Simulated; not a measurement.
# SiO2: interstitial B, part 2 of 3

What does interstitial B do to the electrons of SiO2 (Ima2 host)? The defect is relaxed in a supercell and its densities are compared with the perfect crystal's.

DFT PBE, scalar-relativistic, plane waves, PAW.

**4. The neutral defect**

File input.yaml:

```yaml
crystal:
  lattice:
    - [10.217, 0.0, 0.0]
    - [0.0, 7.9579, 0.0]
    - [0.0, 0.0, 9.913]
  atoms:
    - { symbol: Si, position: [0.1141625587, 0.3858032208, 0.2543068662] }
    - { symbol: Si, position: [0.5887358413, 0.8227274392, -0.0201180174] }
    - { symbol: Si, position: [0.1270298987, 0.3928454553, 0.7521292997] }
    - { symbol: Si, position: [0.5917285099, 0.8470549106, 0.4557251326] }
    - { symbol: Si, position: [0.3715059458, 0.0917364233, 0.0050440641] }
    - { symbol: Si, position: [0.3895574065, 0.1170736371, 0.5042981306] }
    - { symbol: Si, position: [0.9086297027, 0.6746964734, 0.2532286137] }
    - { symbol: Si, position: [0.9152495629, 0.6688445756, 0.7670844448] }
    - { symbol: Si, position: [0.4082809562, 0.335799802, 0.2474038356] }
    - { symbol: Si, position: [0.8774338049, 0.8999862262, -0.0001260648] }
    - { symbol: Si, position: [0.4160658885, 0.31624626, 0.7656197971] }
    - { symbol: Si, position: [0.8809374223, 0.8860777733, 0.5083471625] }
    - { symbol: Si, position: [0.0863640842, 0.1715291366, 0.003347024] }
    - { symbol: Si, position: [0.0913527997, 0.1690168799, 0.5061579291] }
    - { symbol: Si, position: [0.6177024337, 0.6267230127, 0.2304039177] }
    - { symbol: Si, position: [0.6376557479, 0.5653847209, 0.7758084597] }
    - { symbol: O, position: [0.0718686385, 0.227311521, 0.349779857] }
    - { symbol: O, position: [0.6025080652, 0.6514685132, 0.0688409478] }
    - { symbol: O, position: [0.0836221227, 0.2360618377, 0.8479151921] }
    - { symbol: O, position: [0.5928548624, 0.6465433169, 0.4977268554], spin: 0.2 }
    - { symbol: O, position: [0.4164839532, 0.2507705864, 0.098233083] }
    - { symbol: O, position: [0.4419525213, 0.2602279949, 0.6092835359] }
    - { symbol: O, position: [0.9217952306, 0.8322287201, 0.3565536963] }
    - { symbol: O, position: [0.9250436983, 0.8448447596, 0.8497594813] }
    - { symbol: O, position: [0.4235161217, 0.181641227, 0.3534987536] }
    - { symbol: O, position: [0.9189261908, 0.7479078005, 0.1009984764] }
    - { symbol: O, position: [0.3927670106, 0.1430750377, 0.8480922934] }
    - { symbol: O, position: [0.8952394456, 0.7239467171, 0.6090807028] }
    - { symbol: O, position: [0.0898559241, 0.3381761966, 0.0974602849] }
    - { symbol: O, position: [0.089850871, 0.338436159, 0.5983777884] }
    - { symbol: O, position: [0.5821975276, 0.8156462544, 0.2928346839] }
    - { symbol: O, position: [0.5802793637, 0.7517570482, 0.8252375606] }
    - { symbol: O, position: [0.2687958712, 0.4304102794, 0.2744573337] }
    - { symbol: O, position: [0.7201463909, 0.9379574326, 0.0019910949] }
    - { symbol: O, position: [0.2833660219, 0.4316476766, 0.7701468792] }
    - { symbol: O, position: [0.7255227487, 0.9397132343, 0.5056996112] }
    - { symbol: O, position: [0.2158265637, 0.0536602717, 0.0309887547] }
    - { symbol: O, position: [0.2339685648, 0.0776311234, 0.5243728524] }
    - { symbol: O, position: [0.7684568344, 0.5779581874, 0.2703026443], spin: 0.2 }
    - { symbol: O, position: [0.7928589435, 0.5548669772, 0.8244972875] }
    - { symbol: O, position: [0.4589292253, -0.0756012914, 0.0282450034] }
    - { symbol: O, position: [0.0280786073, 0.5498255549, 0.289136743] }
    - { symbol: O, position: [0.4668841526, -0.0605919982, 0.5219465602] }
    - { symbol: O, position: [0.0502323512, 0.5653344511, 0.7867115257] }
    - { symbol: O, position: [-0.04646427, 0.0709518113, 0.0399378425] }
    - { symbol: O, position: [-0.0258741247, 0.0424280947, 0.5519025358] }
    - { symbol: O, position: [0.5232508468, 0.4714606965, 0.2702942028], spin: 0.2 }
    - { symbol: O, position: [0.5401198079, 0.4155220424, 0.8314631426] }
    - { symbol: B, position: [0.6408242832, 0.5322940394, 0.5804098009], spin: 0.12 }
magnetization:
  spin_polarized: true
basis:
  ecutwfc: 420
  fft_grid_basis: typed
kpoints:
  mp_grid: { grid: [1, 2, 1] }
hamiltonian:
  xc: pbe
  pseudopotentials: { kind: paw }
scf:
  occupations: { method: gaussian, width: 0.05 }
output:
  forces: true
  stress: false
  eigenvalues: true
  bader: true
  write_density: true
  volumetric_format: npy
  populations: true
```

The run is started by

```console
$ dft run input.yaml --threads 4 --pin off --max-ram 10240MiB --backend cpu --events-out ev --progress --plain --runs-dir out
```

Log:

```text
Warning: RAYON_NUM_THREADS=4 ignored (pool sized by the plan → 4); use --threads N
Engine: dft, aarch64-unknown-linux-gnu
Pseudopotentials: kind: paw
Pseudopotential: Si, paw, valence charge 4, recommended cutoff 420 eV (normal), Si.paw
Pseudopotential: O, paw, valence charge 6, recommended cutoff 420 eV (normal), O.paw
Pseudopotential: B, paw, valence charge 3, recommended cutoff 420 eV (normal), B.paw
Functional definition: PBE
  parameter kappa = 0.804
  parameter beta = 0.06672455060314922
  exchange = pbe_x(kappa = kappa, mu = beta*pi^2/3)
  correlation = pbe_c(beta = beta)
Crystal: 49 atoms, lattice volume = 805.985 Å³
Basis set: ecut = 420 eV, 15793 PW (Γ), exchange–correlation on 144×108×144 points (8 copies of the dense FFT grid, shifted against one another)
Bands: 179, of which v1, the nominal top of the filled ones, is band 130 counted from 1 (129 counted from 0)
Symmetry: 1 space group operations
Space group: P1 (ITA 1), of the structure as read, at distance tolerance 9.3e-5 Å
Magnetic group: BNS 1.1 (UNI 1), of the structure as read, at distance tolerance 9.3e-5 Å
k-points: 2
Non-local potential: Si, projectors of the file, l = 0: 2, l = 1: 2, l = 2: 2
Non-local potential: O, projectors of the file, l = 0: 2, l = 1: 2, l = 2: 1
Non-local potential: B, projectors of the file, l = 0: 2, l = 1: 2, l = 2: 1
PAW form: soft (Blöchl's): semilocal exchange-correlation on the pseudo side does not see the compensation charge
PAW one-centre angular grid: Si, 110 points (default); XC on 64 Gauss nodes
PAW one-centre angular grid: O, 110 points (default); XC on 64 Gauss nodes
PAW one-centre angular grid: B, 110 points (default); XC on 64 Gauss nodes
Initial density: superposition of atomic densities (chi_scale 0.1, normalization cell, long waves kept (reshape's long-wave potential 0.26 eV rms))
Starting moments: Σ|m| = 0.72 μB on 4 of 49 sites
Initial wavefunctions: pseudopotential atomic-orbital guess
Functional: x = pbe(κ = 0.804, μ = 0.2195149727645171), c = pbe(β = 0.06672455060314922)
SCF iter   1: F=—  HF=-28562.622274 eV  |F-HF|=—  |Δ(HF+E_count)|=         —  Δρ=5.58e-2 (↑5.51e-2 ↓5.58e-2)  dr2=9.14e1  dr2_m=2.65e-1  M=0.957 μB ∫|m|=1.027 μB  β_m=0.30  ethr=3.10e-3  ⟨swp⟩=6.0  Hψ=3059  notcnv=0  defer=117
preconditioner: auto → Resta (q_TF=auto, 2.258 Å⁻¹)  ε∞=2.5  [insulator: Δε(μ)=0.133 eV  Ē_g=17.379 eV  σ=0.050 eV  W_gap=0.94  n_scr=156 (ndim 8)  ℏωp=21.0 eV  f_vac=0.226  D(μ)=2.88/eV (n_scr^D=6)  ε∞_Penn≈2.5]
spin=Collinear: Resta preconditioning applied to the charge; magnetization (m = ρ↑ − ρ↓) channel mixes plain (no charge-response kernel on spin).
SCF iter   2: F=—  HF=-28540.365151 eV  |F-HF|=—  |Δ(HF+E_count)|=    2.23e1  Δρ=2.51e-2 (↑2.50e-2 ↓2.51e-2)  dr2=1.88e1  dr2_m=1.49e-1  M=1.000 μB ∫|m|=1.059 μB  β_m=0.30  ethr=3.10e-3  ⟨swp⟩=3.0  Hψ=1384  notcnv=0  defer=171
SCF iter   3: F=—  HF=-28536.358140 eV  |F-HF|=—  |Δ(HF+E_count)|=    4.01e0  Δρ=1.41e-2 (↑1.41e-2 ↓1.36e-2)  dr2=2.97e0  dr2_m=7.38e-2  M=1.000 μB ∫|m|=1.115 μB  β_m=0.30  ethr=3.10e-3  ⟨swp⟩=3.5  Hψ=1185  notcnv=0  defer=172
[... 5 lines left out ...]
spin-set hold released at iteration 7 (site moments contracting): the magnetisation degrees of freedom join the quasi-Newton model from the next iteration; the mixer history was flushed
[... 4 lines left out ...]
SCF iter  12: F=—  HF=-28536.315543 eV  |F-HF|=—  |Δ(HF+E_count)|=   3.83e-6  Δρ=6.74e-6 (↑5.31e-6 ↓6.74e-6)  dr2=9.88e-7  dr2_m=3.93e-8  M=1.000 μB ∫|m|=1.050 μB  β_m=0.75  ethr=2.29e-9  ⟨swp⟩=2.0  Hψ=995  notcnv=0  defer=176
SCF iter  13: F=—  HF=-28536.315542 eV  |F-HF|=—  |Δ(HF+E_count)|=   6.02e-7  Δρ=1.60e-6 (↑1.60e-6 ↓1.55e-6)  dr2=7.49e-8  dr2_m=1.24e-9  M=1.000 μB ∫|m|=1.050 μB  β_m=0.69  ethr=3.86e-11  ⟨swp⟩=15.5  Hψ=5263  notcnv=0
SCF iter  14: F=-28536.315542 eV  HF=-28536.315542 eV  |F-HF|=1.06e-8  |Δ(HF+E_count)|=   5.19e-8  Δρ=5.89e-7 (↑5.89e-7 ↓4.57e-7)  dr2=7.45e-9  dr2_m=5.58e-10  M=1.000 μB ∫|m|=1.050 μB  ethr=2.89e-11  ⟨swp⟩=5.0  Hψ=2248  notcnv=0
SCF 1 converged in 14 iterations: F = -28536.315542 eV  dr2 = 7.45e-9
SCF converged after 14 iterations
Magnetization: 1.0000 μB (130.0000 up, 129.0000 down)
Absolute magnetization: 1.0543 μB (∫|ρ↑−ρ↓|, with the PAW one-centre terms)
Spin contamination: 0.0035 ħ² per cell (⟨S²⟩ above its minimum at these occupations)
Per-site moments (μB) at R_I (Å): [(3.16275727542767e-6, 0.6646889139310864), (0.0017070917952485731, 0.6706607488166909), (-3.081992787169934e-6, 0.6673518863455483), (0.004069933571582966, 0.6648869806962786), (4.2479305370805294e-5, 0.6682014156830848), (0.00045758364982244283, 0.6675673749755127), (5.928431980802774e-6, 0.6655921050402855), (-8.451924254957783e-6, 0.6674785905624834), (3.370677745791112e-5, 0.6647229298793894), (2.8615750806844576e-5, 0.6668382235220931), (4.009350569500395e-5, 0.6682188694643812), (9.766282913801289e-5, 0.6679573583247246), (7.667322784352713e-6, 0.6669149802989189), (4.3315376699280135e-5, 0.6719641406418876), (0.00029810082941111014, 0.6669537088691928), (0.02459454209572227, 0.6802769008013784), (7.818135105262226e-5, 0.6724989611134129), (0.00042935770203062705, 0.668697548631511), (1.450302882232701e-5, 0.6700509371978185), (0.03745567623331046, 0.5439091927834931), (3.1738281519826494e-5, 0.6716946871214116), (0.004901279058838298, 0.6737101561653772), (4.3059908370195126e-5, 0.6679573583247246), (-6.384618961010092e-5, 0.6706577219619119), (0.0003671872816931941, 0.6675673749755127), (-2.5015445185190616e-5, 0.6686768184324374), (0.00029554858959822785, 0.6682188694643812), (0.0009864841181772173, 0.6756911252878524), (7.843729954492072e-6, 0.6680447799865301), (0.0002469630522673596, 0.6719641406418876), (0.0006528501962791611, 0.6752057604178239), (0.013359987324235966, 0.6748498560084343), (1.4741950425257764e-5, 0.6730147389609272), (0.0003687334829898989, 0.674562314246822), (0.00015753873300906432, 0.6751116326272065), (0.0006071294768840217, 0.6724824184587503), (1.2937896977634099e-5, 0.6762851778491035), (0.0003269944898439456, 0.6734133692037316), (0.0010419457733712026, 0.6743250579707976), (0.002856182528641285, 0.6790939118503072), (0.0007395057399672815, 0.6682014156830848), (9.212140457401915e-5, 0.6646889139310864), (0.0021230573106135, 0.6648869806962786), (6.312400076049491e-5, 0.6673518863455483), (8.045533537246064e-6, 0.6668382235220931), (0.00019124312893513762, 0.6703615052655378), (0.0006609943801005697, 0.6647229298793894), (0.002823106344393442, 0.6723393468610438), (0.12311170977698316, 0.5439091927834931)]
Free energy (F): -28536.315542 eV
Harris-Foulkes:  -28536.315542 eV  (|F-HF|=1.06e-8)
Internal energy: -28536.315542 eV  (E = F + TS)
E sigma→0 (E₀):  -28536.315542 eV
Fermi energy:    4.548832 eV
--- Per-component energies (eV) ---
  E_band       = -1722.059951
  E_kinetic    = 6467.690535
  E_local      = -22151.111051  (includes V_loc(G=0)·N_el)
  E_nonlocal   = 1933.272749
  E_hartree    = 8538.021961
  E_xc         = -3295.372482
  E_vxc        = -3824.868847  (∫ρ·V_xc dr)
  E_paw        = -13373.939487  (= ΣΔE_a)
  E_vpaw       = -1223.165992  (= ΣTr[D̂ρ^β])
  E_aug_tail   = 0.082237  (compensation charges beyond the density's cutoff)
  E_ewald      = -6654.960005
  E_smearing   = -0.000000  (= −TS)
  E_closure    = 0.000000  (closes the sum)
  Σ components = -28536.315542   (vs F -28536.315542, Δ=0.00e0)
--- Forces (eV/Å), atoms counted from 1 ---
  atom   1  Si     0.00310325    -0.00049401    -0.00316319
  atom   2  Si     0.00018635    -0.00316285    -0.00523852
  atom   3  Si     0.00545982     0.00088297     0.00423025
  atom   4  Si     0.00632434    -0.01236179     0.00389833
  atom   5  Si    -0.00349826    -0.00118610    -0.00340622
  atom   6  Si     0.00107803    -0.00231503    -0.00426114
  atom   7  Si    -0.00248353     0.00222761    -0.00168604
  atom   8  Si    -0.00176890     0.00080806     0.00377215
  atom   9  Si    -0.00223415     0.00035952     0.00289522
  atom  10  Si    -0.00099262    -0.00037091    -0.00073475
  atom  11  Si     0.00512097     0.00055859     0.00870514
  atom  12  Si    -0.00799336    -0.00389922    -0.00036699
  atom  13  Si     0.00157034    -0.00330324     0.00182650
  atom  14  Si     0.00599360     0.00154968    -0.00219389
  atom  15  Si    -0.00545963     0.01137081     0.00764257
  atom  16  Si    -0.00943592     0.00915784     0.02814753
  atom  17  O     -0.00111902    -0.00107093     0.00280627
  atom  18  O     -0.00070127    -0.00193021    -0.00100547
  atom  19  O     -0.00109918     0.00253763    -0.00235719
  atom  20  O     -0.00997712     0.02313609    -0.01911908
  atom  21  O      0.00205457     0.00260233     0.00350704
  atom  22  O     -0.00006472     0.00079542    -0.00259422
  atom  23  O      0.00113185     0.00180286     0.00409783
  atom  24  O     -0.00329161     0.00063180     0.00014028
  atom  25  O      0.00203423     0.00022704     0.00082805
  atom  26  O      0.00042953    -0.00441059     0.00073582
  atom  27  O      0.00105086     0.00799674    -0.00417851
  atom  28  O      0.00543127    -0.00021974    -0.00255620
  atom  29  O     -0.00027741     0.00247950     0.00362261
  atom  30  O     -0.00193623    -0.00154733    -0.00442816
  atom  31  O      0.00004543    -0.00429773    -0.01279159
  atom  32  O      0.00314079    -0.00695133    -0.00605556
  atom  33  O      0.00108568     0.00024109     0.00006991
  atom  34  O      0.00619090     0.00070444     0.00011368
  atom  35  O     -0.00418305    -0.00016693     0.00013645
  atom  36  O      0.00199932     0.00309571     0.00159677
  atom  37  O      0.00050439     0.00105777     0.00011460
  atom  38  O     -0.00366946    -0.00004221    -0.00082673
  atom  39  O      0.00423152    -0.00216957     0.00156279
  atom  40  O      0.01651988     0.00511951    -0.00599250
  atom  41  O     -0.00415459    -0.00281092     0.00579115
  atom  42  O     -0.00035114     0.00045059    -0.00015371
  atom  43  O     -0.00394037     0.00266905     0.00111928
  atom  44  O      0.00036010    -0.00272975     0.00231022
  atom  45  O      0.00089395     0.00241916    -0.00128899
  atom  46  O     -0.00480538    -0.00219432    -0.00002731
  atom  47  O     -0.00032039    -0.00282238    -0.00018719
  atom  48  O     -0.01595887    -0.00867517     0.00364770
  atom  49  B      0.01375854    -0.01571270    -0.00867663
  max |Σ_I F_I| component: 3.68e-5 eV/Å
--- Band table (eV) ---
[... 4 lines left out ...]
--- Löwdin populations: 49 sites ---
  site symbol       q [e]    m [muB]
     0     Si      2.1976     0.0000
     1     Si      2.2193     0.0027
     2     Si      2.2012     0.0000
     3     Si      2.2114     0.0214
     4     Si      2.2005     0.0002
     5     Si      2.2014     0.0018
     6     Si      2.1977     0.0002
     7     Si      2.2098     0.0014
     8     Si      2.1956     0.0002
     9     Si      2.2029     0.0001
    10     Si      2.2167     0.0017
    11     Si      2.1974     0.0006
    12     Si      2.2029     0.0000
    13     Si      2.1987     0.0003
    14     Si      2.2147     0.0007
    15     Si      2.4938     0.0543
    16      O      6.7902     0.0001
    17      O      6.7887     0.0006
    18      O      6.7925     0.0000
    19      O      6.4969     0.0508
    20      O      6.7912     0.0000
    21      O      6.7813     0.0038
    22      O      6.7942     0.0001
    23      O      6.7906    -0.0001
    24      O      6.7971     0.0003
    25      O      6.7934    -0.0000
    26      O      6.7951     0.0003
    27      O      6.7876     0.0005
    28      O      6.7940     0.0000
    29      O      6.7926     0.0002
    30      O      6.7819     0.0002
    31      O      6.7806     0.0182
    32      O      6.7899     0.0000
    33      O      6.7823     0.0004
    34      O      6.7848     0.0002
    35      O      6.7777     0.0005
    36      O      6.7836     0.0000
    37      O      6.7867     0.0003
    38      O      6.7831     0.0006
    39      O      6.7711     0.0034
    40      O      6.7738     0.0009
    41      O      6.7835     0.0001
    42      O      6.7705     0.0023
    43      O      6.7780     0.0001
    44      O      6.7790     0.0000
    45      O      6.7763     0.0002
    46      O      6.7783     0.0004
    47      O      6.7589     0.0033
    48      B      3.0204     0.8055
  spilling = 0.013948 (of n_electrons = 259.000000)
--- Bader charges: 49 sites ---
  site symbol  charge [e]  shift [e]    m [muB]
     0     Si      3.2931     0.0102     0.0000
     1     Si      3.2795     0.0108     0.0025
     2     Si      3.2890     0.0105     0.0000
     3     Si      3.2775     0.0105     0.0067
     4     Si      3.2888     0.0105     0.0001
     5     Si      3.2891     0.0105     0.0007
     6     Si      3.2950     0.0105     0.0000
     7     Si      3.2835     0.0104     0.0000
     8     Si      3.2970     0.0105     0.0000
     9     Si      3.2892     0.0105     0.0001
    10     Si      3.2831     0.0106     0.0001
    11     Si      3.2897     0.0103     0.0002
    12     Si      3.2890     0.0103     0.0000
    13     Si      3.2897     0.0108     0.0001
    14     Si      3.2810     0.0103     0.0010
    15     Si      3.0106     0.0137     0.0631
    16      O     -1.6456     0.0054     0.0005
    17      O     -1.6437     0.0055     0.0005
    18      O     -1.6476     0.0054     0.0000
    19      O     -1.6301     0.0024     0.1186
    20      O     -1.6477     0.0054     0.0001
    21      O     -1.6482     0.0054     0.0148
    22      O     -1.6480     0.0051     0.0001
    23      O     -1.6449     0.0055    -0.0001
    24      O     -1.6518     0.0050     0.0015
    25      O     -1.6503     0.0053     0.0000
    26      O     -1.6490     0.0051     0.0005
    27      O     -1.6462     0.0054     0.0048
    28      O     -1.6485     0.0051     0.0000
    29      O     -1.6468     0.0054     0.0014
    30      O     -1.6345     0.0053     0.0023
    31      O     -1.6392     0.0053     0.0263
    32      O     -1.6479     0.0054     0.0001
    33      O     -1.6449     0.0053     0.0007
    34      O     -1.6448     0.0055     0.0002
    35      O     -1.6410     0.0053     0.0033
    36      O     -1.6434     0.0053     0.0000
    37      O     -1.6469     0.0054     0.0007
    38      O     -1.6473     0.0055     0.0061
    39      O     -1.6394     0.0052     0.0073
    40      O     -1.6391     0.0051     0.0015
    41      O     -1.6437     0.0048     0.0003
    42      O     -1.6348     0.0051     0.0049
    43      O     -1.6401     0.0047     0.0002
    44      O     -1.6388     0.0048     0.0000
    45      O     -1.6383     0.0054     0.0015
    46      O     -1.6445     0.0048     0.0044
    47      O     -1.6319     0.0053     0.0062
    48      B      0.2641     0.0060     0.7165
  estimated error of the sums over rays = 5.3e-4 e
```

Run time: 2.8 min. Hardware: 4 threads of Arm Neoverse V1, shared host; peak memory 2.4 GiB.

Spin density, up less down.

Spin density, up less down in a lattice plane of the grid's cell (edges 10.22 and 7.96 Å, at 0.508 of the third edge), which holds Si and O.

Ten even steps from ' ' (-11.09 × 10⁻³ e/Å³) to '@' (232.75 × 10⁻³ e/Å³):
```
                                                
                                                
                            ..                  
                          ....                  
                          ..--                  
                            ....                
                                ::::..          
                            ::##@@++::..        
                          ..::**##==::..        
                            ..::::::..          
                              ....              
                                                
                                                
                                                
                                                
                                                
```
Columns run along the first of these edges and rows up along the second, over one cell in 24 and 16 even steps from the bottom left corner. Atoms in the plane (fractional): Si at (0.39, 0.12), Si at (0.88, 0.89), Si at (0.09, 0.17), O at (0.59, 0.65), O at (0.73, 0.94), O at (0.47, 0.94).

**What does the spin density show?**

- The supercell carries 1.0 μB.
- The unpaired spin is localised: about 90 % lies on the atoms within 3.2 Å of the site, which are 20 % of all atoms; mostly on one B atom 0.9 Å from the site (70 %) and one O atom 1.4 Å from the site (10 %).

Density of the defect cell less that of the perfect one in a lattice plane of the grid's cell (edges 10.22 and 7.96 Å, at 0.508 of the third edge), which holds Si and O.

Values in e/Å³, 10 rows by 12 columns:
```
-0.54 -0.08  0.00  0.00  0.03  1.58  2.62  0.06  0.71 -2.01 -0.53 -0.07
-0.07 -0.01  0.00  0.00  0.01  0.08  0.13  0.02  0.00 -0.16 -0.04  0.04
-0.10 -0.01  0.00  0.00  0.00  0.00  0.09  3.08  0.39  0.01 -0.01 -0.48
-0.04  0.00  0.00  0.00  0.00  0.00  0.18  4.25  0.73  0.04 -0.02 -0.13
-0.01  0.01  0.00  0.00  0.00 -0.01  0.02  0.25  0.36  0.07  0.00  0.00
 0.00  0.09  0.03  0.00 -0.04 -0.14 -0.02  0.05  0.11  0.03  0.00  0.00
-0.04 -0.16  0.03  0.00 -0.09 -0.51 -0.03  0.01  0.01  0.01  0.00  0.00
 0.07 -0.20  0.07 -0.01 -0.07  0.10  0.01  0.00  0.00  0.00  0.00  0.03
 0.91  0.01  0.47 -0.65 -0.35 -0.11 -0.56 -0.08  0.02  0.02  0.02  0.44
-2.63 -0.39  0.10 -0.36 -0.03  0.92 -2.68 -0.39  0.51  0.71 -0.02  0.53
```
Columns run along the first of these edges and rows up along the second, over one cell in 12 and 10 even steps from the bottom left corner. Atoms in the plane (fractional): Si at (0.39, 0.12), Si at (0.88, 0.89), Si at (0.09, 0.17), O at (0.59, 0.65), O at (0.73, 0.94), O at (0.47, 0.94).

(Continued in part 3 of 3.)
